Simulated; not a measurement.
# LuSe: stress in a strained cell

LuSe is deformed so: equal xx and yy strain of -1 %. What stress and forces result, by LAPW, PAW and all-electron datasets made for the crystal?

Method: DFT PBEsol, scalar-relativistic.

## (1) The starting structure

It takes space group Fm-3m (No. 225, cubic). The conventional cell has a = 5.576 Å, b = 5.576 Å, c = 5.576 Å, α = 90.00°, β = 90.00°, γ = 90.00°. Lu (site symmetry m-3m) has 6 Se at 2.79 Å as nearest neighbours. Around Se (site symmetry m-3m) lie 6 Lu at 2.79 Å.

Coordinates:

```xyz
2
Lattice="0.0000 2.7880 2.7880 2.7880 0.0000 2.7880 2.7880 2.7880 0.0000" Properties=species:S:1:pos:R:3 pbc="T T T"
Lu    0.0000    0.0000    0.0000
Se    2.7880    2.7880    2.7880
```

Atoms are numbered in the order of the input: Lu1, Se2.

## (2) The deformed structure

Space group Fm-3m before, I4/mmm after.

## (3) LAPW, all electrons

The input, input.yaml:

```yaml
crystal:
  lattice:
    - [0.0, 2.76012, 2.788]
    - [2.76012, 0.0, 2.788]
    - [2.76012, 2.76012, 0.0]
  atoms:
    - { symbol: Lu, position: [0.0, 0.0, 0.0] }
    - { symbol: Se, position: [0.5, 0.5, 0.5] }
kpoints:
  mp_grid: { grid: [9, 9, 9] }
  band_path:
    path:
      - [0.0, 0.0, 0.0]
      - [0.0, 0.5, 0.5]
      - [0.25, 0.75, 0.5]
      - [0.0, 0.5, 0.0]
      - [0.0, 0.0, 0.0]
      - [0.5, 0.5, 0.0]
      - [0.3725125, 0.6274875, 0.0]
      - [-0.3725125, 0.3725125, 0.0]
      - [0.0, 0.0, 0.0]
    npoints: 5
scf:
  occupations: { method: fermi_dirac, width: 0.02 }
hamiltonian:
  xc: pbesol
  pseudopotentials: { kind: all_electron, lapw: { basis_error: 0.001 } }
output:
  forces: true
  stress: true
  eigenvalues: true
```

Launch:

```bash
$ dft run input.yaml --threads 1 --pin off --max-ram 3072MiB --backend cpu --events-out ev --progress --plain --runs-dir out
```

Standard output, cut to the lines that bear on the results:

```text
LAPW: plane waves up to 8.231 Å⁻¹, error target 1.0e-3 eV per atom; small_component_spin mean_spin; Se in spheres of 1.290 Å, 24 of its electrons in bands, Dirac shells []; Lu in spheres of 1.470 Å, 41 of its electrons in bands, Dirac shells []
[...]
Pseudopotentials: kind: all_electron
Pseudopotential: Lu, LAPW, valence charge 41, Koelling and Harmon's equation, gaussian nucleus
Pseudopotential: Se, LAPW, valence charge 24, Koelling and Harmon's equation, gaussian nucleus
Functional definition: PBEsol
[...]
Crystal: 2 atoms, lattice volume = 42.479 Å³
Basis set: ecut = 258.12819308710704 eV, 411 PW (Γ), exchange–correlation at level 2
Bands: 39, of which v1, the nominal top of the filled ones, is band 33 counted from 1 (32 counted from 0)
Symmetry: 16 space group operations
Space group: I4/mmm (ITA 139), of the structure as read, at distance tolerance 3.5e-5 Å
k-points: 75 of 729
[...]
SCF iter   1: F=—  HF=-462206.323628 eV  |F-HF|=—  |Δ(HF+E_count)|=         —  Δρ=2.00e-2  dr2=3.31e-1  ethr=5.09e-4  ⟨swp⟩=2.4  Hψ=17790  notcnv=0
[...]
the basis was enlarged: its passes take 102.0 KiB over the memory plan, 1 of 1 planned eigensolver slots
[...]
SCF iter   8: F=-462206.191136 eV  HF=-462206.191136 eV  |F-HF|=1.75e-9  |Δ(HF+E_count)|=   2.97e-7  Δρ=4.18e-6  dr2=5.38e-9  ethr=4.76e-10  ⟨swp⟩=2.9  Hψ=8883  notcnv=0
[...]
NSCF: frozen V_eff on 41 k-points
SCF converged after 8 iterations
Free energy (F): -462206.191136 eV
[...]
E sigma→0 (E₀):  -462206.190030 eV
Entropy (-TS):   -0.002211 eV (-1.106 meV/atom)
Fermi energy:    17.659561 eV
[...]
--- Forces (eV/Å), atoms counted from 1 ---
  atom   1  Lu     0.00000000     0.00000000     0.00000000
  atom   2  Se    -0.00000000     0.00000000     0.00000000
[...]
--- Stress (GPa, compression-positive) ---
        1.325847       0.000000       0.000000
        0.000000       1.325847       0.000000
        0.000000       0.000000      -0.597134
  P = ⅓ Tr σ = 0.6849 GPa (6.849 kbar)
--- Band table (eV; the first three rows and the last of 75) ---
[...]
```

It took 22 s on 1 thread of Intel Xeon 6975P-C (Granite Rapids), shared host; peak memory 0.47 GiB.

Read from it: pressure 0.68 GPa; no gap.

## (4) PAW with frozen cores

The input, input.yaml:

```yaml
crystal:
  lattice:
    - [0.0, 2.76012, 2.788]
    - [2.76012, 0.0, 2.788]
    - [2.76012, 2.76012, 0.0]
  atoms:
    - { symbol: Lu, position: [0.0, 0.0, 0.0] }
    - { symbol: Se, position: [0.5, 0.5, 0.5] }
kpoints:
  mp_grid: { grid: [9, 9, 9] }
scf:
  occupations: { method: fermi_dirac, width: 0.02 }
hamiltonian:
  xc: pbesol
  pseudopotentials: { kind: paw }
output:
  forces: true
  stress: true
  eigenvalues: true
  efg: { contact_densities: true }
```

Launch:

```bash
$ dft run input.yaml --threads 1 --pin off --max-ram 3072MiB --backend cpu --events-out ev --progress --plain --runs-dir out
```

Standard output, cut to the lines that bear on the results:

```text
Lu: output.efg is read without spin–orbit coupling, which moves field gradients at and beside such atoms by some per cent and up to a factor of two; PAW files take it under magnetization.noncollinear and magnetization.spin_orbit
[...]
Pseudopotentials: kind: paw
Pseudopotential: Lu, paw, valence charge 25, recommended cutoff 420 eV (normal)
Pseudopotential: Se, paw, valence charge 16, recommended cutoff 420 eV (normal)
[... 1 set-up line as earlier in the session ...]
[...]
Crystal: 2 atoms, lattice volume = 42.479 Å³
Basis set: ecut = 420 eV, 869 PW (Γ), exchange–correlation on 54×54×54 points (8 copies of the dense FFT grid, shifted against one another)
Bands: 25, of which v1, the nominal top of the filled ones, is band 21 counted from 1 (20 counted from 0)
[... 2 set-up lines as earlier in the session ...]
k-points: 75 of 729
[...]
Free energy (F): -20038.933785 eV
[...]
E sigma→0 (E₀):  -20038.932680 eV
Entropy (-TS):   -0.002211 eV (-1.105 meV/atom)
Fermi energy:    16.443534 eV
[...]
--- Forces (eV/Å), atoms counted from 1 ---
  atom   1  Lu     0.00000000     0.00000000     0.00000000
  atom   2  Se     0.00000000     0.00000000     0.00000000
[...]
--- Stress (GPa, compression-positive) ---
        1.312430       0.000000       0.000000
        0.000000       1.312430       0.000000
        0.000000      -0.000000      -0.611457
  P = ⅓ Tr σ = 0.6711 GPa (6.711 kbar)
--- PAW observables at the nuclei: V_zz in 10²¹ V/m², potentials from the cell's mean, atoms counted from 1 ---
  atom   1  Lu V_zz =    +2.190550   η = 0.0000   by run symmetry: allowed
            electrostatic potential = -13870.780553 V   contact ρ = 6955969.970763 e/Å³
  atom   2  Se V_zz =    +1.076350   η = 0.0000   by run symmetry: allowed
            electrostatic potential = -4716.634649 V   contact ρ = 262382.904743 e/Å³
--- Band table (eV; the first three rows and the last of 75) ---
[... band rows left out ...]
[...]
```

Run time: 5.6 s. Hardware: 1 thread of Intel Xeon 6975P-C (Granite Rapids), shared host; peak memory 0.5 GiB.

Read from it: pressure 0.67 GPa; no gap; Vzz Lu1 2.19 (η = 0.00), Se2 1.08 (η = 0.00) (10²¹ V/m²).

## (5) Datasets made for this crystal

input.yaml, as its differences from that of step 4:

```diff
@@ -14,3 +14,3 @@
   xc: pbesol
-  pseudopotentials: { kind: paw }
+  pseudopotentials: { kind: all_electron, datasets: crystal }
 output:
```

Launch:

```bash
$ dft run input.yaml --threads 1 --pin off --max-ram 3072MiB --backend cpu --events-out ev --progress --plain --runs-dir out
```

Standard output, cut to the lines that bear on the results:

```text
[...]
band count auto-derived: 27 (N_el = 41.0; filled up to band 21; 25 by the electrons, moments and atoms)
Lu: output.efg is read without spin–orbit coupling, which moves field gradients at and beside such atoms by some per cent and up to a factor of two; PAW files take it under magnetization.noncollinear and magnetization.spin_orbit
[...]
[... 1 set-up line as earlier in the session ...]
Pseudopotential: Lu, paw, valence charge 25, recommended cutoff 360 eV (normal), Koelling and Harmon's equation, gaussian nucleus
Pseudopotential: Se, paw, valence charge 16, recommended cutoff 360 eV (normal), Koelling and Harmon's equation, gaussian nucleus
[... 1 set-up line as earlier in the session ...]
[...]
Crystal: 2 atoms, lattice volume = 42.479 Å³
Basis set: ecut = 360 eV, 645 PW (Γ), exchange–correlation on 50×50×50 points (8 copies of the dense FFT grid, shifted against one another)
[...]
Fermi energy:    17.659508 eV
[...]
  The terms above E_closure are by the made datasets' own strengths, without shells solved beside the bands.
--- Forces (eV/Å), atoms counted from 1 ---
  atom   1  Lu    -0.00000000     0.00000000     0.00000000
  atom   2  Se     0.00000000     0.00000000    -0.00000000
[...]
--- Stress (GPa, compression-positive) ---
        1.324582       0.000000       0.000000
        0.000000       1.324582       0.000000
        0.000000       0.000000      -0.598586
  P = ⅓ Tr σ = 0.6835 GPa (6.835 kbar)
--- PAW observables at the nuclei: V_zz in 10²¹ V/m², potentials from the cell's mean, atoms counted from 1 ---
  atom   1  Lu V_zz =    +2.339654   η = 0.0000   by run symmetry: allowed
            electrostatic potential = -13868.122208 V   contact ρ = 6952849.319471 e/Å³
  atom   2  Se V_zz =    +1.095639   η = 0.0000   by run symmetry: allowed
            electrostatic potential = -4714.959000 V   contact ρ = 262450.882674 e/Å³
--- Band table (eV; the first three rows and the last of 75) ---
[... band rows left out ...]
[...]
```

It took 20 s on 1 thread of Intel Xeon 6975P-C (Granite Rapids), shared host; peak memory 0.77 GiB.

Result: pressure 0.68 GPa; no gap; Vzz Lu1 2.34 (η = 0.00), Se2 1.10 (η = 0.00) (10²¹ V/m²).

## (6) Stress and forces compared

Stress (GPa, compression positive):

```
          method    xx    yy     zz    yz    xz    xy
            LAPW  1.33  1.33  -0.60  0.00  0.00  0.00
             PAW  1.31  1.31  -0.61  0.00  0.00  0.00
crystal datasets  1.32  1.32  -0.60  0.00  0.00  0.00
```

| method | pressure (GPa) | Vzz Lu1 (10²¹ V/m²) | Vzz Se2 (10²¹ V/m²) | SCF cycles, all passes |
| --- | --- | --- | --- | --- |
| LAPW | 0.68 | – | – | 8 |
| PAW | 0.67 | 2.19 | 1.08 | 7 |
| crystal datasets | 0.68 | 2.34 | 1.10 | 11 |

## (7) What came out

| quantity | value |
| --- | --- |
| pressure | LAPW 0.68, PAW 0.67, crystal datasets 0.68 GPa |
| largest shear or deviatoric stress (LAPW) | 1.28 GPa |

In words: The largest part of the stress beyond the pressure is 1.28 GPa in size, in the zz component; the atoms are carried along and not relaxed. No run of the undeformed cell stands beside it, so the pressure holds what the given cell had before the change. Crystal datasets: stress within 0.01 GPa of LAPW. Spin-orbit coupling is left out, though the cell holds Lu; in elements this heavy it can shift bands and gaps by tenths of an eV.
